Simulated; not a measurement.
## ZrNbN2: equation of state with LDA

The system is ZrNbN2.

```
Nb Zr N
1.0
     1.61160    0.93046    5.17270
    -1.61160    0.93046    5.17270
     0.00000   -1.86092    5.17270
Nb Zr N
1 1 2
Direct
  0.00000 0.00000 0.00000
  0.50000 0.50000 0.50000
  0.25078 0.25078 0.25078
  0.74922 0.74922 0.74922
```

The cell comes from a database or a generator and needn't be the stable form of this composition.

```json
{
  "Program": "unnamed code",
  "Task": "equation of state",
  "Functional": "LDA",
  "Potentials or basis": "all-electron LAPW, scalar-relativistic",
  "Basis error allowed": "0.002 eV/atom",
  "k mesh": "10 × 10 × 10",
  "Occupations": "fermi-dirac, width 0.05 eV",
  "Spin": "no spin polarisation"
}
```

| Item | Value |
| --- | --- |
| Equilibrium volume | 10.92 Å³/atom (rough: see the caveat) |
| Bulk modulus at fixed shape and positions | 316 GPa (rough) |

Energy against volume, from the lowest point:
| volume (Å³/atom) | energy (meV/atom) |
| --- | --- |
| 10.937 | 0.00 |
| 11.170 | 5.52 |
| 11.402 | 19.67 |
| 11.635 | 41.51 |
| 11.868 | 70.23 |
| 12.100 | 105.07 |
| 12.333 | 145.37 |

All runs of the series together: 5.5 min on 2 threads of AMD EPYC 7R43 64-Core Processor (Zen 3), with other jobs on the host.

Caveat: the minimum lies near or beyond the end of the volumes run; the cell was scaled at fixed shape and fractional positions, which overstates the stiffness of a crystal with free parameters, most of all of layers and chains.
